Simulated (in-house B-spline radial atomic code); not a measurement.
# Lr⁵⁴⁺: ionisation energy by several methods

Aim: the ionisation energy of Lr⁵⁴⁺ by several methods, each as the difference of two self-consistent energies (Lr⁵⁴⁺ and the next ion, [Kr] 4d10 4f2).

Method: Dirac-Coulomb, several functionals; spherical all-electron atom at the radial basis limit. Code: in-house B-spline radial atomic code version 1.

## Step 1: Starting point

| Item | Value |
| --- | --- |
| element | lawrencium (Z = 103) |
| charge | +54 |
| electrons | 49 |
| configuration | [Kr] 4d10 4f3 |
| nucleus | Fermi, rms radius 5.947 fm |

The outer shells:

[Kr] 4d10 4f3
```
[Kr] core
4d [↑↓][↑↓][↑↓][↑↓][↑↓]
4f [↑ ][↑ ][↑ ][  ][  ][  ][  ]
```

The boxes only draw the filling; these runs are spin-restricted and spherical.

## Step 2: AM05, a GGA

Input settings:

```ini
Z = 103
electrons = 49.0
configuration = [Kr] 4d10 4f3
hamiltonian = dirac
method = am05
spin_polarised = False
nucleus = fermi
rms_radius = 5.946506266393366
mass_number = 266
atomic_mass = 266.119874
speed_of_light = 137.035999084
```

Results of the run (chosen fields of its result record, rounded):

```text
{
  "status": "converged",
  "scf [iteration, energy, orbital gradient]": [
    [1, -35502.8813541, 10.8],
    [2, -35641.7655561, 1.81],
    [3, -35648.7140265, 0.692],
    [4, -35649.7452958, 0.262],
    [5, -35649.9099267, 0.0635],
    [6, -35649.9202984, 0.000824],
    [7, -35649.9202997, 1.43e-05],
    [8, -35649.9202997, 2.67e-07]
  ],
  "energy [hartree]": {"total": -35649.9202997, "kinetic": 47490.5416402, "nuclear": -90262.179052, "coulomb": 7584.24195855, "xc": -462.524846453},
  "breit [hartree]": {"gaunt": 62.56702, "retardation": -6.409346, "frequency_dependence": -1.717207},
  "qed [hartree]": {"self_energy": 56.48664, "uehling": -17.06905, "wichmann_kroll": 1.01749},
  "recoil [hartree]": 0.04028698,
  "total_with_corrections [hartree]": -35555.0044757,
  "orbitals [hartree, bohr; first row names the columns]": [
    ["name", "occ", "eps", "<r>", "<r^2>", "<1/r>", "r_max", "density_at_nucleus", "small_component", "breit_shift", "self_energy", "hyperfine_A/g_I (MHz)"],
    ["1s1/2", 2.0, -5727.8644, 0.01144, 0.0001873, 152.44, 0.0065017, 5167000.0, 0.16653, 28.092, 20.758, 820240000.0],
    ["2s1/2", 2.0, -1198.8967, 0.04706, 0.0027014, 39.696, 0.040474, 995040.0, 0.040251, 4.0563, 3.7583, 144720000.0],
    ["2p1/2", 2.0, -1166.169, 0.037336, 0.0018005, 39.856, 0.027719, 157220.0, 0.040615, 6.4895, 0.77624, 52153000.0],
    ["2p3/2", 4.0, -915.36284, 0.049176, 0.0029517, 26.011, 0.038206, "-", 0.032484, 3.7355, 0.48548, 2353700.0],
    ["3s1/2", 2.0, -384.85411, 0.12276, 0.017415, 14.296, 0.11493, 245460.0, 0.014188, 0.99861, 0.90476, 35203000.0],
    ["3p1/2", 2.0, -369.59125, 0.11431, 0.015393, 14.241, 0.1054, 43759.0, 0.014187, 1.4984, 0.22353, 13216000.0],
    ["3p3/2", 4.0, -309.28981, 0.13483, 0.021153, 10.57, 0.12565, "-", 0.011842, 0.88579, 0.14542, 601020.0],
    ["3d3/2", 4.0, -285.61089, 0.11545, 0.015612, 10.451, 0.095661, "-", 0.011686, 0.77669, 0.0029369, 319340.0],
    ["3d5/2", 6.0, -274.25776, 0.12126, 0.017093, 9.812, 0.10082, "-", 0.011151, 0.59602, 0.025805, 115380.0],
    ["4s1/2", 2.0, -166.94095, 0.25358, 0.072704, 6.4823, 0.24833, 77602.0, 0.0059664, 0.31974, 0.28387, 11088000.0],
    ["4p1/2", 2.0, -159.87203, 0.24863, 0.070487, 6.4031, 0.24244, 14064.0, 0.0058914, 0.46278, 0.069028, 4155100.0],
    ["4p3/2", 4.0, -140.92407, 0.28132, 0.089813, 5.1374, 0.27646, "-", 0.0050634, 0.26944, 0.046328, 194520.0],
    ["4d3/2", 4.0, -130.05438, 0.26945, 0.083362, 5.0053, 0.26031, "-", 0.0048751, 0.22653, 0.002139, 100160.0],
    ["4d5/2", 6.0, -126.51568, 0.27802, 0.088531, 4.7793, 0.26909, "-", 0.004692, 0.17209, 0.0089751, 36385.0],
    ["4f5/2", 1.2857, -113.31892, 0.25105, 0.071476, 4.5931, 0.21602, "-", 0.0043606, 0.11693, -0.0018154, 20503.0],
    ["4f7/2", 1.7143, -112.20761, 0.25487, 0.073517, 4.5095, 0.21954, "-", 0.0042869, 0.084823, 0.0015565, 10842.0]
  ],
  "sum_r [bohr^k]": {"-1": 876.7206, "1": 8.226531, "2": 2.064613},
  "density_at_nucleus [bohr^-3]": 13400350.0,
  "radius_at_0.001 [bohr]": 0.8101,
  "radius_enclosing [bohr]": {"0.5": 0.1379, "0.9": 0.3308, "0.99": 0.4693},
  "slater [hartree]": {
    "F0(4d3/2,4d3/2)": 3.33,
    "F2(4d3/2,4d3/2)": 1.6775,
    "F0(4d3/2,4d5/2)": 3.2761,
    "F2(4d3/2,4d5/2)": 1.6528,
    "G2(4d3/2,4d5/2)": 1.6333,
    "G4(4d3/2,4d5/2)": 1.1124,
    "F0(4d3/2,4f5/2)": 3.4207,
    "F2(4d3/2,4f5/2)": 1.6936,
    "G1(4d3/2,4f5/2)": 1.7017,
    "G3(4d3/2,4f5/2)": 1.1862,
    "F0(4d3/2,4f7/2)": 3.3978,
    "F2(4d3/2,4f7/2)": 1.6945,
    "G3(4d3/2,4f7/2)": 1.1852,
    "G5(4d3/2,4f7/2)": 0.87398,
    "F0(4d5/2,4d5/2)": 3.2259,
    "F2(4d5/2,4d5/2)": 1.6345,
    "F4(4d5/2,4d5/2)": 1.1124,
    "F0(4d5/2,4f5/2)": 3.3606,
    "F2(4d5/2,4f5/2)": 1.6502,
    "F4(4d5/2,4f5/2)": 1.0634,
    "G1(4d5/2,4f5/2)": 1.5886,
    "G3(4d5/2,4f5/2)": 1.1195,
    "G5(4d5/2,4f5/2)": 0.82967,
    "F0(4d5/2,4f7/2)": 3.339,
    "F2(4d5/2,4f7/2)": 1.6526,
    "F4(4d5/2,4f7/2)": 1.0694,
    "G1(4d5/2,4f7/2)": 1.6158,
    "G3(4d5/2,4f7/2)": 1.1382,
    "G5(4d5/2,4f7/2)": 0.84348,
    "F0(4f5/2,4f5/2)": 3.6001,
    "F2(4f5/2,4f5/2)": 1.9346,
    "F4(4f5/2,4f5/2)": 1.2702,
    "F0(4f5/2,4f7/2)": 3.5729,
    "F2(4f5/2,4f7/2)": 1.9243,
    "F4(4f5/2,4f7/2)": 1.2645,
    "G2(4f5/2,4f7/2)": 1.8944,
    "G4(4f5/2,4f7/2)": 1.2456,
    "G6(4f5/2,4f7/2)": 0.91456,
    "F0(4f7/2,4f7/2)": 3.5466,
    "F2(4f7/2,4f7/2)": 1.9153,
    "F4(4f7/2,4f7/2)": 1.2597,
    "F6(4f7/2,4f7/2)": 0.92505
  },
  "ionisation_energy [hartree]": 114.341642,
  "ionisation_energy_with_corrections [hartree]": 114.31416
}
```

It took 1.7 s on 1 thread, shared host.

The run also solves the next ion with the same method; the record keeps the difference, ionisation_energy. radius_at_0.001 is where the density falls to 0.001 electrons per bohr³.

Radial density 4πr²n(r) and outer radial functions P(r) = rR(r):

| r (bohr) | 4πr²n | 4d5/2 | 4f7/2 |
| --- | --- | --- | --- |
| 0.000995 | 43.15 | 0.0001 | 0.0000 |
| 0.00143 | 64.18 | 0.0002 | 0.0000 |
| 0.00206 | 91.69 | 0.0005 | 0.0000 |
| 0.00296 | 123.3 | 0.0014 | 0.0000 |
| 0.00425 | 153.0 | 0.0038 | 0.0000 |
| 0.00611 | 170.7 | 0.0101 | 0.0001 |
| 0.00878 | 168.0 | 0.0265 | 0.0005 |
| 0.0126 | 151.9 | 0.0666 | 0.0018 |
| 0.0182 | 151.9 | 0.1609 | 0.0068 |
| 0.0261 | 184.6 | 0.3524 | 0.0232 |
| 0.0375 | 204.0 | 0.6893 | 0.0742 |
| 0.0539 | 174.4 | 1.1301 | 0.2149 |
| 0.0776 | 180.0 | 1.3850 | 0.5434 |
| 0.112 | 187.7 | 0.8787 | 1.1423 |
| 0.160 | 109.5 | -0.5707 | 1.8378 |
| 0.230 | 107.2 | -1.9920 | 2.1321 |
| 0.331 | 69.61 | -1.8867 | 1.5622 |
| 0.476 | 8.999 | -0.7386 | 0.6025 |
| 0.685 | 0.1396 | -0.0981 | 0.0916 |
| 0.985 | 0.0001256 | -0.0030 | 0.0036 |

On the record's full grid the radial density has clear maxima near r = 0.0073, 0.037, 0.093, 0.23 bohr.

## Step 3: BLYP, a GGA

Settings: those of step 2 with these lines changed.

```diff
@@ -4,3 +4,3 @@
 hamiltonian = dirac
-method = am05
+method = b88,lyp
 spin_polarised = False
```

Results of the run:

```text
{
  "status": "converged",
  "iterations": 8,
  "energy [hartree]": {"total": -35669.0867644, "kinetic": 47534.1852181, "nuclear": -90307.0437211, "coulomb": 7585.61240418, "xc": -481.840665625},
  "breit [hartree]": {"gaunt": 62.62329, "retardation": -6.413153, "frequency_dependence": -1.719291},
  "qed [hartree]": {"self_energy": 56.57597, "uehling": -17.10318, "wichmann_kroll": 1.019068},
  "recoil [hartree]": 0.04030766,
  "total_with_corrections [hartree]": -35574.0637457,
  "orbitals [hartree, bohr; first row names the columns]": [
    ["name", "occ", "eps", "<r>"],
    ["1s1/2", 2.0, -5732.008, 0.011434],
    ["2s1/2", 2.0, -1199.6415, 0.047035],
    ["2p1/2", 2.0, -1166.7704, 0.037318],
    ["2p3/2", 4.0, -915.61619, 0.049164],
    ["3s1/2", 2.0, -385.04931, 0.12269],
    ["3p1/2", 2.0, -369.7359, 0.11426],
    ["3p3/2", 4.0, -309.34541, 0.13478],
    ["3d3/2", 4.0, -285.63776, 0.11542],
    ["3d5/2", 6.0, -274.27734, 0.12123],
    ["4s1/2", 2.0, -167.00647, 0.25351],
    ["4p1/2", 2.0, -159.90788, 0.24861],
    ["4p3/2", 4.0, -140.9589, 0.28126],
    ["4d3/2", 4.0, -130.05912, 0.26949],
    ["4d5/2", 6.0, -126.52317, 0.27806],
    ["4f5/2", 1.2857, -113.2992, 0.25114],
    ["4f7/2", 1.7143, -112.18846, 0.25497]
  ],
  "sum_r [bohr^k]": {"-1": 877.1575, "1": 8.22593, "2": 2.064569},
  "ionisation_energy [hartree]": 114.322121,
  "ionisation_energy_with_corrections [hartree]": 114.294568
}
```

Run time: 1.6 s. Hardware: 1 thread, shared host.

## Step 4: PBEsol, a GGA

Settings: those of step 3 with these lines changed.

```diff
@@ -4,3 +4,3 @@
 hamiltonian = dirac
-method = b88,lyp
+method = pbesol
 spin_polarised = False
```

Results of the run:

```text
{
  "status": "converged",
  "iterations": 8,
  "energy [hartree]": {"total": -35658.5007022, "kinetic": 47511.5162635, "nuclear": -90283.6423756, "coulomb": 7584.79853564, "xc": -471.173125795},
  "breit [hartree]": {"gaunt": 62.59312, "retardation": -6.410883, "frequency_dependence": -1.718217},
  "qed [hartree]": {"self_energy": 56.53119, "uehling": -17.08608, "wichmann_kroll": 1.018281},
  "recoil [hartree]": 0.04029736,
  "total_with_corrections [hartree]": -35563.5329922,
  "orbitals [hartree, bohr; first row names the columns]": [
    ["name", "occ", "eps", "<r>"],
    ["1s1/2", 2.0, -5729.8749, 0.011437],
    ["2s1/2", 2.0, -1199.2325, 0.047048],
    ["2p1/2", 2.0, -1166.4179, 0.037328],
    ["2p3/2", 4.0, -915.44737, 0.049171],
    ["3s1/2", 2.0, -384.94757, 0.12272],
    ["3p1/2", 2.0, -369.65385, 0.11428],
    ["3p3/2", 4.0, -309.30839, 0.1348],
    ["3d3/2", 4.0, -285.61299, 0.11544],
    ["3d5/2", 6.0, -274.25743, 0.12125],
    ["4s1/2", 2.0, -166.98206, 0.25355],
    ["4p1/2", 2.0, -159.89351, 0.24864],
    ["4p3/2", 4.0, -140.95053, 0.28128],
    ["4d3/2", 4.0, -130.06042, 0.26947],
    ["4d5/2", 6.0, -126.52426, 0.27804],
    ["4f5/2", 1.2857, -113.30918, 0.25111],
    ["4f7/2", 1.7143, -112.19846, 0.25493]
  ],
  "sum_r [bohr^k]": {"-1": 876.9296, "1": 8.226278, "2": 2.064564},
  "ionisation_energy [hartree]": 114.331851,
  "ionisation_energy_with_corrections [hartree]": 114.304337
}
```

Run time: 1.6 s. Hardware: 1 thread, shared host.

## Step 5: Results

| method | rung | total energy (hartree) | ΔSCF (eV) | with Breit, QED, recoil (eV) | −ε highest (eV) | corrected ΔSCF less tabulated (eV) |
| --- | --- | --- | --- | --- | --- | --- |
| AM05 | GGA | -35649.9203 | 3111.39 | 3110.65 | 3053.32 (4f7/2) | +50.65 |
| BLYP | GGA | -35669.0868 | 3110.86 | 3110.11 | 3052.80 (4f7/2) | +50.11 |
| PBEsol | GGA | -35658.5007 | 3111.13 | 3110.38 | 3053.08 (4f7/2) | +50.38 |

Against the tabulated ionisation energy, 3060 ± 150 eV (tabulated theoretical; NIST Atomic Spectra Database), the best here is BLYP (+50.11 eV) and the worst AM05 (+50.65 eV, or 1.7 %). The table's own uncertainty is as large as these misses, so the order means little. Open shells are averaged spherically here, while tables refer to the lowest levels.

Members of this set that are not shown: 1 used exact exchange with fractional occupations of an open shell, which is unsound here.

Cost against accuracy (CPU time on one thread of a shared host; * marks runs that also wrote radial tables):

| method | CPU time | miss (eV) |
| --- | --- | --- |
| PBEsol | 1.6 s | +50.38 |
| BLYP | 1.6 s | +50.11 |
| AM05* | 1.7 s | +50.65 |
